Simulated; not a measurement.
# HfGeW4: one candidate of a structure search, part 3 of 3

Aim: relax a trial structure of HfGeW4 and see where it ends.

DFT PBE, scalar-relativistic, plane waves, PAW.

## (4) Final relaxation

The end of the coarse run is made exact in the group found at a tolerance of 0.06 Å and reduced to its primitive cell.

input.yaml

```yaml
crystal:
  lattice:
    - [0.0, 3.7737661586, 3.7737661586]
    - [3.7737661586, 0.0, 3.7737661586]
    - [3.7737661586, 3.7737661586, 0.0]
  atoms:
    - { symbol: Hf, position: [0.0, 0.0, 0.0] }
    - { symbol: Ge, position: [0.25, 0.25, 0.25] }
    - { symbol: W, position: [0.1252467245, 0.6249177585, 0.6249177585] }
    - { symbol: W, position: [0.6249177585, 0.1252467245, 0.6249177585] }
    - { symbol: W, position: [0.6249177585, 0.6249177585, 0.1252467245] }
    - { symbol: W, position: [0.6249177585, 0.6249177585, 0.6249177585] }
basis:
  ecutwfc: 420
kpoints:
  mp_grid: { grid: [10, 10, 10] }
hamiltonian:
  xc: pbe
scf:
  occupations: { method: gaussian, width: 0.1 }
output:
  forces: true
  stress: true
  eigenvalues: true
relax:
  adjacent_minimum: "off"
  f_tol: 0.01
  max_steps: 80
  cell: { stress_tol: 0.05 }
```

On the command line:

```console
$ dft run input.yaml --threads 1 --pin off --max-ram 2560MiB --backend cpu --events-out ev --progress --plain --runs-dir out
```

What it wrote:

```text
Warning: RAYON_NUM_THREADS=1 ignored (pool sized by the plan → 1); use --threads N
Engine: dft, x86_64-unknown-linux-gnu
Pseudopotentials: kind: paw
Pseudopotential: Hf, paw, valence charge 26, recommended cutoff 420 eV (normal), Hf.paw
Pseudopotential: Ge, paw, valence charge 14, recommended cutoff 420 eV (normal), Ge.paw
Pseudopotential: W, paw, valence charge 14, recommended cutoff 420 eV (normal), W.paw
Functional definition: PBE
  parameter kappa = 0.804
  parameter beta = 0.06672455060314922
  exchange = pbe_x(kappa = kappa, mu = beta*pi^2/3)
  correlation = pbe_c(beta = beta)
Crystal: 6 atoms, lattice volume = 107.487 Å³
Basis set: ecut = 420 eV, 2085 PW (Γ), exchange–correlation on 72×72×72 points (8 copies of the dense FFT grid, shifted against one another)
Bands: 58, of which v1, the nominal top of the filled ones, is band 48 counted from 1 (47 counted from 0)
Symmetry: 24 space group operations
Space group: F-43m (ITA 216), of the structure as read, at distance tolerance 4.8e-5 Å
k-points: 47 of 1000 (time reversal used)
Non-local potential: Hf, projectors of the file, l = 0: 3, l = 1: 2, l = 2: 2, l = 3: 3
Non-local potential: Ge, projectors of the file, l = 0: 2, l = 1: 2, l = 2: 3, l = 3: 1
Non-local potential: W, projectors of the file, l = 0: 3, l = 1: 2, l = 2: 2, l = 3: 1
PAW form: soft (Blöchl's): semilocal exchange-correlation on the pseudo side does not see the compensation charge
PAW one-centre angular grid: Hf, 590 points (default); XC on 64 Gauss nodes
PAW one-centre angular grid: Ge, 590 points (default); XC on 64 Gauss nodes
PAW one-centre angular grid: W, 590 points (default); XC on 64 Gauss nodes
Initial density: superposition of atomic densities (neutral atoms: chi_scale 0, normalization atom), corrected by the library's trained network
Initial wavefunctions: pseudopotential atomic-orbital guess
Functional: x = pbe(κ = 0.804, μ = 0.2195149727645171), c = pbe(β = 0.06672455060314922)
SCF iter   1: F=—  HF=-61553.785070 eV  |F-HF|=—  |Δ(HF+E_count)|=         —  Δρ=6.25e-3  dr2=5.19e-2  ethr=1.77e-3  ⟨swp⟩=4.9  Hψ=10202  notcnv=0
preconditioner: auto → Kerker (q_TF=auto, 2.677 Å⁻¹)  [metal: Δε(μ)=0.014 eV  Ē_g=11.280 eV  σ=0.100 eV  W_gap=0.08  n_scr=26 (ndim 8)  ℏωp=26.8 eV  f_vac=0.000  D(μ)=3.04/eV (n_scr^D=14)]
SCF iter   2: F=—  HF=-61553.774759 eV  |F-HF|=—  |Δ(HF+E_count)|=   1.03e-2  Δρ=3.62e-3  dr2=1.90e-2  ethr=5.40e-5  ⟨swp⟩=1.0  Hψ=3149  notcnv=0  defer=1
SCF iter   3: F=—  HF=-61553.769361 eV  |F-HF|=—  |Δ(HF+E_count)|=   5.40e-3  Δρ=4.61e-4  dr2=1.52e-4  ethr=1.98e-5  ⟨swp⟩=2.0  Hψ=3309  notcnv=0  defer=1
SCF iter   4: F=—  HF=-61553.769342 eV  |F-HF|=—  |Δ(HF+E_count)|=   1.81e-5  Δρ=2.29e-4  dr2=3.06e-5  ethr=1.58e-7  ⟨swp⟩=2.0  Hψ=4677  notcnv=0  defer=1
SCF iter   5: F=—  HF=-61553.769304 eV  |F-HF|=—  |Δ(HF+E_count)|=   3.86e-5  Δρ=9.05e-5  dr2=6.06e-6  ethr=3.19e-8  ⟨swp⟩=2.0  Hψ=4017  notcnv=0  defer=1
SCF iter   6: F=—  HF=-61553.769301 eV  |F-HF|=—  |Δ(HF+E_count)|=   2.49e-6  Δρ=3.61e-5  dr2=1.22e-6  ethr=6.31e-9  ⟨swp⟩=2.0  Hψ=3412  notcnv=0  defer=1
SCF iter   7: F=—  HF=-61553.769301 eV  |F-HF|=—  |Δ(HF+E_count)|=   5.48e-7  Δρ=1.11e-5  dr2=1.34e-7  ethr=1.28e-9  ⟨swp⟩=2.1  Hψ=3853  notcnv=0  defer=1
SCF iter   8: F=-61553.769301 eV  HF=-61553.769301 eV  |F-HF|=2.39e-9  |Δ(HF+E_count)|=   1.66e-8  Δρ=1.71e-6  dr2=3.18e-9  ethr=1.04e-10  ⟨swp⟩=8.8  Hψ=9465  notcnv=0
SCF 1 converged in 8 iterations: F = -61553.769301 eV  dr2 = 3.18e-9
relax step   1: F+E_penalty+E_count = -61553.76930081 eV  Δ(F+E_penalty+E_count) = +0.000e0 eV  max|allowed force component| = 1.331e-1 eV/Å  Δτ_max = 0.0000 Å  P = -0.172 GPa  Ω = 107.487 Å³  (8 SCF iters, dr2 threshold 1.00e-7 eV, accepted)
Crystal: 6 atoms, lattice volume = 107.233 Å³
Initial density: handed on by an earlier stage of this run
Initial wavefunctions: those handed on with the density
iter 1 solved again at ethr=5.23e-6 eV; its pass at ethr=3.10e-3 eV (dr2=5.02e-3 eV) is discarded
SCF iter   1: F=—  HF=-61553.771001 eV  |F-HF|=—  |Δ(HF+E_count)|=         —  Δρ=1.99e-3  dr2=5.45e-3  ethr=5.23e-6  ⟨swp⟩=2.0  Hψ=9593  notcnv=0
preconditioner: auto → Kerker (q_TF=auto, 2.678 Å⁻¹)  [metal: Δε(μ)=0.032 eV  Ē_g=11.280 eV  σ=0.100 eV  W_gap=0.18  n_scr=26 (ndim 8)  ℏωp=26.8 eV  f_vac=0.000  D(μ)=2.97/eV (n_scr^D=14)]
SCF iter   2: F=—  HF=-61553.770188 eV  |F-HF|=—  |Δ(HF+E_count)|=   8.13e-4  Δρ=1.17e-3  dr2=2.22e-3  ethr=5.23e-6  ⟨swp⟩=1.1  Hψ=2729  notcnv=0
SCF iter   3: F=—  HF=-61553.769650 eV  |F-HF|=—  |Δ(HF+E_count)|=   5.38e-4  Δρ=1.37e-4  dr2=7.71e-6  ethr=2.32e-6  ⟨swp⟩=2.1  Hψ=4181  notcnv=0
SCF iter   4: F=—  HF=-61553.769639 eV  |F-HF|=—  |Δ(HF+E_count)|=   1.10e-5  Δρ=7.90e-5  dr2=3.28e-6  ethr=8.03e-9  ⟨swp⟩=2.0  Hψ=4810  notcnv=0
SCF iter   5: F=—  HF=-61553.769638 eV  |F-HF|=—  |Δ(HF+E_count)|=   1.24e-6  Δρ=2.92e-5  dr2=6.03e-7  ethr=3.42e-9  ⟨swp⟩=2.0  Hψ=4125  notcnv=0
SCF iter   6: F=-61553.769638 eV  HF=-61553.769638 eV  |F-HF|=8.20e-8  |Δ(HF+E_count)|=   8.01e-8  Δρ=8.26e-6  dr2=6.81e-8  ethr=6.25e-10  ⟨swp⟩=4.2  Hψ=8142  notcnv=0
SCF 2 converged in 6 iterations: F = -61553.769638 eV  dr2 = 6.81e-8
relax step   2: F+E_penalty+E_count = -61553.76963760 eV  Δ(F+E_penalty+E_count) = -3.368e-4 eV  max|allowed force component| = 1.241e-1 eV/Å  Δτ_max = 0.0109 Å  P = +0.353 GPa  Ω = 107.233 Å³  energy of the carried Pulay correction = +9.230e-5 eV  (6 SCF iters, dr2 threshold 6.00e-7 eV, accepted)
Crystal: 6 atoms, lattice volume = 107.453 Å³
iter 1 solved again at ethr=1.24e-6 eV; its pass at ethr=3.10e-3 eV (dr2=1.19e-3 eV) is discarded
SCF iter   1: F=—  HF=-61553.772281 eV  |F-HF|=—  |Δ(HF+E_count)|=         —  Δρ=9.65e-4  dr2=1.28e-3  ethr=1.24e-6  ⟨swp⟩=2.0  Hψ=9540  notcnv=0
preconditioner: auto → Kerker (q_TF=auto, 2.678 Å⁻¹)  [metal: Δε(μ)=0.003 eV  Ē_g=11.276 eV  σ=0.100 eV  W_gap=0.02  n_scr=26 (ndim 8)  ℏωp=26.8 eV  f_vac=0.000  D(μ)=3.04/eV (n_scr^D=14)]
SCF iter   2: F=—  HF=-61553.772096 eV  |F-HF|=—  |Δ(HF+E_count)|=   1.85e-4  Δρ=5.64e-4  dr2=5.11e-4  ethr=1.24e-6  ⟨swp⟩=1.1  Hψ=2729  notcnv=0
SCF iter   3: F=—  HF=-61553.771964 eV  |F-HF|=—  |Δ(HF+E_count)|=   1.32e-4  Δρ=6.97e-5  dr2=2.69e-6  ethr=5.32e-7  ⟨swp⟩=2.0  Hψ=3856  notcnv=0
SCF iter   4: F=—  HF=-61553.771958 eV  |F-HF|=—  |Δ(HF+E_count)|=   5.19e-6  Δρ=4.81e-5  dr2=1.09e-6  ethr=2.80e-9  ⟨swp⟩=2.1  Hψ=4813  notcnv=0
iter 5 did not close the SCF: its close was put off for the readings that it lacked (scf_convergence_deferred on its scf_iter line)
SCF iter   5: F=-61553.771958 eV  HF=-61553.771958 eV  |F-HF|=6.06e-8  |Δ(HF+E_count)|=   6.82e-9  Δρ=1.15e-5  dr2=1.27e-7  ethr=1.13e-9  ⟨swp⟩=2.0  Hψ=3769  notcnv=0
SCF iter   6: F=-61553.771958 eV  HF=-61553.771958 eV  |F-HF|=1.03e-8  |Δ(HF+E_count)|=   1.85e-8  Δρ=3.20e-6  dr2=8.58e-9  ethr=1.32e-10  ⟨swp⟩=2.0  Hψ=8620  notcnv=0
SCF 3 converged in 6 iterations: F = -61553.771958 eV  dr2 = 8.58e-9
relax step   3: F+E_penalty+E_count = -61553.77195827 eV  Δ(F+E_penalty+E_count) = -2.321e-3 eV  max|allowed force component| = 1.286e-3 eV/Å  Δτ_max = 0.0052 Å  P = -0.103 GPa  Ω = 107.453 Å³  energy of the carried Pulay correction = +1.233e-5 eV  (6 SCF iters, dr2 threshold 6.00e-7 eV, accepted)
Crystal: 6 atoms, lattice volume = 107.395 Å³
iter 1 solved again at ethr=9.41e-9 eV; its pass at ethr=3.10e-3 eV (dr2=9.03e-6 eV) is discarded
SCF iter   1: F=—  HF=-61553.772007 eV  |F-HF|=—  |Δ(HF+E_count)|=         —  Δρ=5.34e-5  dr2=9.05e-6  ethr=9.41e-9  ⟨swp⟩=2.0  Hψ=11252  notcnv=0
preconditioner: auto → Kerker (q_TF=auto, 2.678 Å⁻¹)  [metal: Δε(μ)=0.003 eV  Ē_g=11.279 eV  σ=0.100 eV  W_gap=0.02  n_scr=26 (ndim 8)  ℏωp=26.8 eV  f_vac=0.000  D(μ)=3.04/eV (n_scr^D=14)]
SCF iter   2: F=—  HF=-61553.771998 eV  |F-HF|=—  |Δ(HF+E_count)|=   9.39e-6  Δρ=3.07e-5  dr2=3.03e-6  ethr=9.41e-9  ⟨swp⟩=1.8  Hψ=2840  notcnv=0
SCF iter   3: F=—  HF=-61553.771997 eV  |F-HF|=—  |Δ(HF+E_count)|=   6.07e-7  Δρ=8.72e-6  dr2=1.68e-7  ethr=3.15e-9  ⟨swp⟩=2.0  Hψ=3801  notcnv=0
SCF iter   4: F=—  HF=-61553.771997 eV  |F-HF|=—  |Δ(HF+E_count)|=   1.58e-7  Δρ=3.66e-6  dr2=2.86e-8  ethr=1.75e-10  ⟨swp⟩=2.0  Hψ=4788  notcnv=0
iter 5 did not close the SCF: its close was put off for the readings that it lacked (scf_convergence_deferred on its scf_iter line)
SCF iter   5: F=-61553.771997 eV  HF=-61553.771997 eV  |F-HF|=2.66e-9  |Δ(HF+E_count)|=   2.42e-9  Δρ=1.21e-6  dr2=2.70e-9  ethr=2.98e-11  ⟨swp⟩=2.0  Hψ=4796  notcnv=0
SCF iter   6: F=-61553.771997 eV  HF=-61553.771997 eV  |F-HF|=2.98e-10  |Δ(HF+E_count)|=  5.89e-10  Δρ=2.90e-7  dr2=1.29e-10  ethr=2.82e-12  ⟨swp⟩=1.0  Hψ=7711  notcnv=0
SCF 4 converged in 6 iterations: F = -61553.771997 eV  dr2 = 1.29e-10
relax step   4: F+E_penalty+E_count = -61553.77199694 eV  Δ(F+E_penalty+E_count) = -3.866e-5 eV  max|allowed force component| = 5.580e-5 eV/Å  Δτ_max = 0.0001 Å  P = +0.007 GPa  Ω = 107.395 Å³  energy of the carried Pulay correction = +3.331e-5 eV  (6 SCF iters, dr2 threshold 2.68e-8 eV, accepted)
Initial wavefunctions: pseudopotential atomic-orbital guess (no wavefunctions were taken with the density)
iter 1 solved again at ethr=6.38e-9 eV; its pass at ethr=3.10e-3 eV (dr2=6.12e-6 eV) is discarded
SCF iter   1: F=—  HF=-61553.771978 eV  |F-HF|=—  |Δ(HF+E_count)|=         —  Δρ=1.61e-6  dr2=5.27e-10  ethr=6.38e-9  ⟨swp⟩=3.7  Hψ=18070  notcnv=0
preconditioner: auto → Kerker (q_TF=auto, 2.678 Å⁻¹)  [metal: Δε(μ)=0.003 eV  Ē_g=11.278 eV  σ=0.100 eV  W_gap=0.02  n_scr=26 (ndim 8)  ℏωp=26.8 eV  f_vac=0.000  D(μ)=3.04/eV (n_scr^D=14)]
SCF iter   2: F=—  HF=-61553.771970 eV  |F-HF|=—  |Δ(HF+E_count)|=   8.15e-6  Δρ=8.74e-7  dr2=1.77e-10  ethr=1.00e-12  ⟨swp⟩=3.0  Hψ=5712  notcnv=0
iter 3 did not close the SCF: its close was put off for the readings that it lacked (scf_convergence_deferred on its scf_iter line)
SCF iter   3: F=-61553.771970 eV  HF=-61553.771970 eV  |F-HF|=2.91e-11  |Δ(HF+E_count)|=  4.37e-11  Δρ=4.03e-7  dr2=5.42e-11  ethr=1.00e-12  ⟨swp⟩=1.0  Hψ=2726  notcnv=0
iter 4 did not close the SCF: its close was put off for the readings that it lacked (scf_convergence_deferred on its scf_iter line)
SCF iter   4: F=-61553.771970 eV  HF=-61553.771970 eV  |F-HF|=0.00e0  |Δ(HF+E_count)|=    0.00e0  Δρ=3.92e-8  dr2=2.76e-12  ethr=1.00e-12  ⟨swp⟩=1.0  Hψ=2726  notcnv=0
iter 5 did not close the SCF: its close was put off for the readings that it lacked (scf_convergence_deferred on its scf_iter line)
SCF iter   5: F=-61553.771970 eV  HF=-61553.771970 eV  |F-HF|=3.64e-11  |Δ(HF+E_count)|=  7.28e-12  Δρ=2.08e-8  dr2=6.67e-13  ethr=1.00e-12  ⟨swp⟩=1.0  Hψ=2726  notcnv=0
iter 6 did not close the SCF: its close was put off for the readings that it lacked (scf_convergence_deferred on its scf_iter line)
SCF iter   6: F=-61553.771970 eV  HF=-61553.771970 eV  |F-HF|=7.28e-12  |Δ(HF+E_count)|=  7.28e-12  Δρ=8.88e-9  dr2=1.54e-13  ethr=1.00e-12  ⟨swp⟩=1.0  Hψ=2726  notcnv=0
SCF iter   7: F=-61553.771970 eV  HF=-61553.771970 eV  |F-HF|=2.91e-11  |Δ(HF+E_count)|=  1.46e-11  Δρ=3.18e-9  dr2=9.72e-15  ethr=1.00e-12  ⟨swp⟩=1.9  Hψ=5889  notcnv=0
SCF 5 converged in 7 iterations: F = -61553.771970 eV  dr2 = 9.72e-15
relax step   5: F+E_penalty+E_count = -61553.77196996 eV  Δ(F+E_penalty+E_count) = +2.698e-5 eV  max|allowed force component| = 5.585e-5 eV/Å  Δτ_max = 0.0000 Å  P = +0.007 GPa  Ω = 107.395 Å³  stress off target by 7.07e-3 GPa  SCF on the basis re-selected at this cell (its energy is not comparable with the rows above)  (7 SCF iters)
basis re-selected at this cell: Δ(F+E_penalty+E_count) = +2.698e-5 eV, ΔP = +0.000 GPa vs the last step (what re-selecting the basis moved, of the pressure what is left beyond the Pulay correction that the steps carried, after the strain that the cell walked since its last selection, with what the two solves' SCF thresholds leave and, on support functions, any second-order correction that the steps lacked; it is no measure of the basis error at this ecutwfc). This SCF's stress stands 7.07e-3 GPa from its target on what of the cell is left free (relax.cell.stress_tol is 5.00e-2 GPa) and its largest allowed force component is 5.58e-5 eV/Å (relax.f_tol is 1.00e-2 eV/Å): within both
SCF converged after 7 iterations
Free energy (F): -61553.771970 eV
Harris-Foulkes:  -61553.771970 eV  (|F-HF|=2.91e-11)
Internal energy: -61553.756760 eV  (E = F + TS)
E sigma→0 (E₀):  -61553.764365 eV
Entropy (-TS):   -0.015210 eV (-2.535 meV/atom)
Fermi energy:    19.081659 eV
--- Per-component energies (eV) ---
  E_band       = -477.530767
  E_kinetic    = 2331.490722
  E_local      = -10186.135088  (includes V_loc(G=0)·N_el)
  E_nonlocal   = -819.953537
  E_hartree    = 4434.458649
  E_xc         = -1440.418271
  E_vxc        = -1282.315105  (∫ρ·V_xc dr)
  E_paw        = -43198.029590  (= ΣΔE_a)
  E_vpaw       = 610.464863  (= ΣTr[D̂ρ^β])
  E_aug_tail   = 0.000079  (compensation charges beyond the density's cutoff)
  E_ewald      = -12675.169723
  E_smearing   = -0.015210  (= −TS)
  E_closure    = -0.000000  (closes the sum)
  Σ components = -61553.771970   (vs F -61553.771970, Δ=0.00e0)
--- Forces (eV/Å), atoms counted from 1 ---
  atom   1  Hf    -0.00000000     0.00000000    -0.00000000
  atom   2  Ge     0.00000000    -0.00000000    -0.00000000
  atom   3  W     -0.00005585     0.00005585     0.00005585
  atom   4  W      0.00005585    -0.00005585     0.00005585
  atom   5  W      0.00005585     0.00005585    -0.00005585
  atom   6  W     -0.00005585    -0.00005585    -0.00005585
  max |Σ_I F_I| component: 2.13e-16 eV/Å
--- Stress (GPa, compression-positive) ---
        0.007069       0.000000       0.000000
        0.000000       0.007069       0.000000
        0.000000      -0.000000       0.007069
  P = ⅓ Tr σ = 0.0071 GPa (0.071 kbar)
--- Band table (eV; the first three rows and the last of 47) ---
  k-point 0: bands = ["-54.5584", "-54.3925", "-54.3925", "-54.3925", "-42.4961", "-19.8902", "-19.2003", "-19.2003", "-19.2003", "-18.9877", "-18.9877", "-18.3719", "-18.3719", "-18.3719", "-18.0687", "-18.0687", "-18.0687", "-11.1515", "-11.1515", "-11.1515", "-5.6795", "-5.6795", "-5.6795", "-5.6795", "-5.6795", "7.5145", "7.5259", "7.5259", "7.5259", "7.5297", "7.5297", "7.5297", "8.8840", "12.2413", "14.6014", "14.6014", "14.6014", "14.8012", "14.8012", "14.8012", "16.4617", "16.4617", "16.6875", "18.7529", "18.7529", "18.7529", "19.4531", "19.4531", "21.0812", "21.0812", "21.0812", "21.4513", "21.4513", "21.4513", "21.9726", "21.9726", "22.5622", "24.4308"]
  k-point 1: bands = ["-54.5554", "-54.3956", "-54.3925", "-54.3925", "-42.4961", "-19.8643", "-19.1928", "-19.1883", "-19.1883", "-18.9818", "-18.9818", "-18.3865", "-18.3865", "-18.3719", "-18.1090", "-18.0743", "-18.0743", "-11.1521", "-11.1513", "-11.1513", "-5.6797", "-5.6797", "-5.6796", "-5.6794", "-5.6794", "7.5146", "7.5258", "7.5258", "7.5258", "7.5298", "7.5298", "7.5298", "8.9700", "12.3063", "14.4013", "14.6248", "14.6248", "14.7927", "14.9138", "14.9138", "16.5118", "16.5118", "17.0265", "18.5833", "18.5833", "18.6104", "19.3954", "19.3954", "20.9978", "21.1020", "21.1020", "21.4093", "21.4093", "21.4247", "22.1246", "22.1246", "22.1789", "24.0096"]
  k-point 2: bands = ["-54.5470", "-54.4042", "-54.3925", "-54.3925", "-42.4961", "-19.7938", "-19.1665", "-19.1582", "-19.1582", "-18.9602", "-18.9602", "-18.4313", "-18.4313", "-18.3718", "-18.2238", "-18.0872", "-18.0872", "-11.1537", "-11.1508", "-11.1508", "-5.6799", "-5.6799", "-5.6798", "-5.6793", "-5.6793", "7.5149", "7.5254", "7.5254", "7.5257", "7.5299", "7.5301", "7.5301", "9.2103", "12.4291", "14.0859", "14.7267", "14.7267", "14.8476", "15.1882", "15.1882", "16.6627", "16.6627", "17.5110", "18.2093", "18.2093", "18.4142", "19.2037", "19.2037", "20.6736", "21.1050", "21.1050", "21.3567", "21.3860", "21.3860", "21.4865", "22.2864", "22.2864", "23.4542"]
  k-point 46: bands = ["-54.4803", "-54.4716", "-54.3926", "-54.3926", "-42.4962", "-19.2718", "-19.2412", "-18.9912", "-18.9826", "-18.7769", "-18.7576", "-18.7461", "-18.7308", "-18.5123", "-18.5107", "-18.2136", "-18.2130", "-11.1552", "-11.1512", "-11.1506", "-5.6805", "-5.6801", "-5.6799", "-5.6799", "-5.6798", "7.5164", "7.5241", "7.5244", "7.5252", "7.5296", "7.5311", "7.5313", "10.2401", "13.5059", "13.9723", "14.4165", "15.7059", "15.9261", "15.9609", "16.4549", "16.4844", "16.5575", "17.1301", "17.2206", "17.7127", "18.0736", "18.1263", "18.7471", "19.1062", "19.2380", "19.7739", "19.9353", "21.1895", "22.1650", "22.2078", "22.4549", "22.4697", "22.7370"]
--- Relaxed structure (4 steps of the walk, 4 accepted, 1 SCFs on fresh bases) ---
  F+E_penalty+E_count = -61553.77196996 eV   max|allowed force component| = 5.585e-5 eV/Å   (the final SCF, on the basis selected at the relaxed cell)
  cell:  # Å, volume = 107.3949 Å³
    - [-4.6405579690734215e-34, 3.7726913392856156, 3.7726913392856156]
    - [3.7726913392856156, -2.862240299590246e-33, 3.7726913392856156]
    - [3.7726913392856156, 3.7726913392856156, -6.44233547471943e-33]
  atoms:
    - { symbol: Hf, position: [-1.5322654726265573e-19, 3.830663681566349e-20, 7.661327363132768e-20] }
    - { symbol: Ge, position: [0.24999999999999997, 0.24999999999999997, 0.24999999999999997] }
    - { symbol: W, position: [0.12654619794368827, 0.6244846006854371, 0.6244846006854371] }
    - { symbol: W, position: [0.6244846006854371, 0.12654619794368827, 0.6244846006854371] }
    - { symbol: W, position: [0.6244846006854371, 0.6244846006854371, 0.12654619794368827] }
    - { symbol: W, position: [0.6244846006854371, 0.6244846006854371, 0.6244846006854371] }
```

Run time: 4.2 min. Hardware: 1 thread of Intel Xeon at 2.50GHz (Skylake/Cascade Lake), shared host; peak memory 0.55 GiB.

Relaxation path:

```
step  E - E(step 1) (eV/cell)  largest force component (eV/Å)  pressure (GPa)  volume (Å³)
   1                   0.0000                          0.1331           -0.17       107.49
   2                  -0.0003                          0.1241            0.35       107.23
   3                  -0.0027                          0.0013           -0.10       107.45
   4                  -0.0027                          0.0001            0.01       107.39
   5                  -0.0027                          0.0001            0.01       107.39
```

Step 1 is the start. Step 5 repeats the geometry before it on a plane-wave basis chosen anew for that cell, so its energy need not be comparable with the rows above.

Lengths and angles in the start's conventional setting:

|  | before | after | change |
| --- | --- | --- | --- |
| a (Å) | 7.548 | 7.545 | 0.0 % |
| b (Å) | 7.548 | 7.545 | 0.0 % |
| c (Å) | 7.548 | 7.545 | 0.0 % |
| volume (Å³/atom) | 17.91 | 17.90 | -0.1 % |
| shortest distance (Å) | 2.667 | 2.657 | -0.4 % |
| space group (0.01 Å) | F-43m | F-43m | same |

The run keeps the 24 symmetry operations of the start, so it could not have lowered the symmetry.

## (5) A further run, with the input changed

input.yaml

```yaml
crystal:
  lattice:
    - [0.0, 3.7726913393, 3.7726913393]
    - [3.7726913393, 0.0, 3.7726913393]
    - [3.7726913393, 3.7726913393, 0.0]
  atoms:
    - { symbol: Hf, position: [0.0, 0.0, 0.0] }
    - { symbol: Ge, position: [0.25, 0.25, 0.25] }
    - { symbol: W, position: [0.1265461979, 0.6244846007, 0.6244846007] }
    - { symbol: W, position: [0.6244846007, 0.1265461979, 0.6244846007] }
    - { symbol: W, position: [0.6244846007, 0.6244846007, 0.1265461979] }
    - { symbol: W, position: [0.6244846007, 0.6244846007, 0.6244846007] }
basis:
  ecutwfc: 420
  ecutrho_ratio: 0
kpoints:
  mp_grid: { grid: [10, 10, 10] }
hamiltonian:
  xc: pbe
scf:
  occupations: { method: gaussian, width: 0.1 }
  max_iter: 75
output:
  forces: true
  eigenvalues: true
  stress: true
```

On the command line:

```console
$ dft run input.yaml --threads 1 --pin off --max-ram 2560MiB --backend cpu --events-out ev --progress --plain --runs-dir out
```

What it wrote:

```text
Error: invalid value for `basis.ecutrho_ratio`: must be in [1, 1024]; got 0
```

Run time: 0.37 s. Hardware: 1 thread of Intel Xeon at 2.50GHz (Skylake/Cascade Lake), shared host; peak memory 0.087 GiB.

## (6) What went wrong

The run ended at the input check. The line that matters: «invalid value for `basis.ecutrho_ratio`: must be in [1, 1024]; got 0»

The suspect setting: basis.ecutrho_ratio is 0. The program checks this value's range before starting, and it fails the check.

The cure: delete basis.ecutrho_ratio (the default then holds).

## (7) Summary of results

The summary covers parts 1 to 3. Changes of volume or cell count from the first structure of part 1.

| quantity | value |
| --- | --- |
| symmetry at the end (tolerance 0.05 Å) | space group F-43m (No. 216) |
| conventional cell | a = 7.545 Å, b = 7.545 Å, c = 7.545 Å, α = 90.00°, β = 90.00°, γ = 90.00° |
| volume | 17.90 Å³/atom |
| energy over the elements | +0.31 eV/atom |
| gap on the mesh | none (metal) |

**Reading.** The space group F-43m (No. 216) is kept, and the volume per atom shrinks by 21.7 % from the first guess. The formation energy is positive, so the separate elements lie lower. No finished test with a distortion of lower symmetry is shown, so the end may be a saddle point. The runs treat Hf, W without spin-orbit coupling.
